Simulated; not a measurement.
**NiS2: one candidate structure**

Aim: relax NiS2 from this start, structure reported for this formula (Pa-3, No. 205), and see where it ends.

Computed with an electronic-structure code (DFT PBE, scalar-relativistic, plane waves, PAW, unless a step's input says otherwise).

## 1. The starting structure

Symmetry: Pa-3, No. 205, cubic system. The conventional cell has a = 5.676 Å, b = 5.676 Å, c = 5.676 Å, α = 90.00°, β = 90.00°, γ = 90.00°. Ni (site symmetry -3) has 6 S at 2.39 Å as nearest neighbours. S (site symmetry 3) is surrounded by 1 S at 2.07 Å and 3 Ni at 2.39 Å.

As a file:

```cif
data_structure
_symmetry_space_group_name_H-M 'Pa-3'
_symmetry_Int_Tables_number 205
_cell_length_a 5.6765
_cell_length_b 5.6765
_cell_length_c 5.6765
_cell_angle_alpha 90.000
_cell_angle_beta 90.000
_cell_angle_gamma 90.000
_cell_volume 182.91
loop_
_atom_site_label
_atom_site_type_symbol
_atom_site_symmetry_multiplicity
_atom_site_Wyckoff_symbol
_atom_site_fract_x
_atom_site_fract_y
_atom_site_fract_z
_atom_site_occupancy
Ni1 Ni 4 a 0.00000 0.00000 0.00000 1
S1 S 8 c 0.39454 0.39454 0.39454 1
```

## 2. A first look at the start

input.yaml reads:

```yaml
crystal:
  lattice:
    - [5.6765, 0.0, 0.0]
    - [0.0, 5.6765, 0.0]
    - [0.0, 0.0, 5.6765]
  atoms:
    - { symbol: Ni, position: [0.0, 0.0, 0.0], spin: 2.0 }
    - { symbol: Ni, position: [0.5, 0.0, 0.5], spin: 2.0 }
    - { symbol: Ni, position: [0.5, 0.5, 0.0], spin: 2.0 }
    - { symbol: Ni, position: [0.0, 0.5, 0.5], spin: 2.0 }
    - { symbol: S, position: [0.39454, 0.39454, 0.39454] }
    - { symbol: S, position: [0.10546, 0.60546, 0.89454] }
    - { symbol: S, position: [0.89454, 0.10546, 0.60546] }
    - { symbol: S, position: [0.60546, 0.89454, 0.10546] }
    - { symbol: S, position: [0.60546, 0.60546, 0.60546] }
    - { symbol: S, position: [0.89454, 0.39454, 0.10546] }
    - { symbol: S, position: [0.10546, 0.89454, 0.39454] }
    - { symbol: S, position: [0.39454, 0.10546, 0.89454] }
basis:
  ecutwfc: 420
kpoints:
  mp_grid: { grid: [4, 4, 4] }
hamiltonian:
  xc: pbe
scf:
  occupations: { method: gaussian, width: 0.1 }
  lower_state_search: "off"
output:
  forces: true
  stress: true
  eigenvalues: true
  populations: true
magnetization:
  spin_polarized: true
```

On the command line:

```sh
$ dft run input.yaml --threads 1 --pin off --max-ram 2560MiB --backend cpu --events-out ev --progress --plain --runs-dir out
```

Standard output, shortened:

```text
Warning: RAYON_NUM_THREADS=1 ignored (pool sized by the plan → 1); use --threads N
[...]
Pseudopotentials: kind: paw
Pseudopotential: Ni, paw, valence charge 18, recommended cutoff 420 eV (normal), Ni.paw
Pseudopotential: S, paw, valence charge 6, recommended cutoff 420 eV (normal), S.paw
Functional definition: PBE
[...]
Crystal: 12 atoms, lattice volume = 182.912 Å³
Basis set: ecut = 420 eV, 3575 PW (Γ), exchange–correlation on 80×80×80 points (8 copies of the dense FFT grid, shifted against one another)
Bands: 77, of which v1, the nominal top of the filled ones, is band 60 counted from 1 (59 counted from 0)
Symmetry: 24 space group operations
Space group: Pa-3 (ITA 205), of the structure as read, at distance tolerance 5.7e-5 Å
Magnetic group: BNS 205.33 (UNI 1535), of the structure as read, at distance tolerance 5.7e-5 Å
k-points: 11 of 64
[...]
Starting moments: Σ|m| = 8 μB on 4 of 12 sites
[...]
SCF iter   1: F=—  HF=-30583.656562 eV  |F-HF|=—  |Δ(HF+E_count)|=         —  Δρ=1.91e-1 (↑3.20e-2 ↓1.91e-1)  dr2=5.31e1  dr2_m=1.90e1  M=2.163 μB ∫|m|=2.263 μB  β_m=0.30  ethr=3.10e-3  ⟨swp⟩=6.8  Hψ=6660  notcnv=0  defer=6
[...]
spin=Collinear: Kerker preconditioning applied to the charge; magnetization (m = ρ↑ − ρ↓) channel mixes plain (no charge-response kernel on spin).
[...]
Magnetization: 1.7549 μB (60.8775 up, 59.1225 down)
Absolute magnetization: 1.7990 μB (∫|ρ↑−ρ↓|, with the PAW one-centre terms)
Spin contamination: 0.0120 ħ² per cell (⟨S²⟩ above its minimum at these occupations)
[...]
Free energy (F): -30578.265814 eV
[...]
E sigma→0 (E₀):  -30578.244008 eV
Entropy (-TS):   -0.043613 eV (-3.634 meV/atom)
Fermi energy:    10.882319 eV
[...]
--- Forces (eV/Å), atoms counted from 1 ---
  atom   1  Ni     0.00000000    -0.00000000     0.00000000
  atom   2  Ni     0.00000000    -0.00000000     0.00000000
  atom   3  Ni     0.00000000    -0.00000000     0.00000000
  atom   4  Ni     0.00000000    -0.00000000     0.00000000
  atom   5  S     -0.09648668    -0.09648668    -0.09648668
  atom   6  S      0.09648668     0.09648668    -0.09648668
  atom   7  S     -0.09648668     0.09648668     0.09648668
  atom   8  S      0.09648668    -0.09648668     0.09648668
[...]
--- Stress (GPa, compression-positive) ---
       -2.250974       0.000000       0.000000
        0.000000      -2.250974       0.000000
        0.000000       0.000000      -2.250974
  P = ⅓ Tr σ = -2.2510 GPa (-22.510 kbar)
--- Band table (eV; the first three rows and the last of 22) ---
[...]
--- Löwdin populations: 12 sites ---
  site symbol       q [e]    m [muB]
     0     Ni     17.3907     0.3020
     1     Ni     17.3907     0.3020
     2     Ni     17.3907     0.3020
     3     Ni     17.3907     0.3020
     4      S      6.1472     0.0686
     5      S      6.1472     0.0686
     6      S      6.1472     0.0686
     7      S      6.1472     0.0686
     8      S      6.1472     0.0686
     9      S      6.1472     0.0686
    10      S      6.1472     0.0686
    11      S      6.1472     0.0686
  spilling = 0.010498 (of n_electrons = 120.000000)
```

Run time: 34 s. Hardware: 1 thread of Arm Neoverse V2, shared host; peak memory 0.58 GiB.

Per atom:

```csv
atom,moment in the atom's sphere (μB),Löwdin electrons
Ni1,0.32,17.39
Ni2,0.32,17.39
Ni3,0.32,17.39
Ni4,0.32,17.39
S5,0.04,6.15
S6,0.04,6.15
S7,0.04,6.15
S8,0.04,6.15
S9,0.04,6.15
S10,0.04,6.15
S11,0.04,6.15
S12,0.04,6.15
```

The Löwdin counts miss 1.26 of the 120 electrons, which the atomic orbitals do not span, so they are no charges.

From the probe: pressure -2.3 GPa, largest force 0.17 eV/Å, gap on this mesh none (metal). The gap decides the next run's mesh: 8×8×8 points.

[end of part 1 of 2]
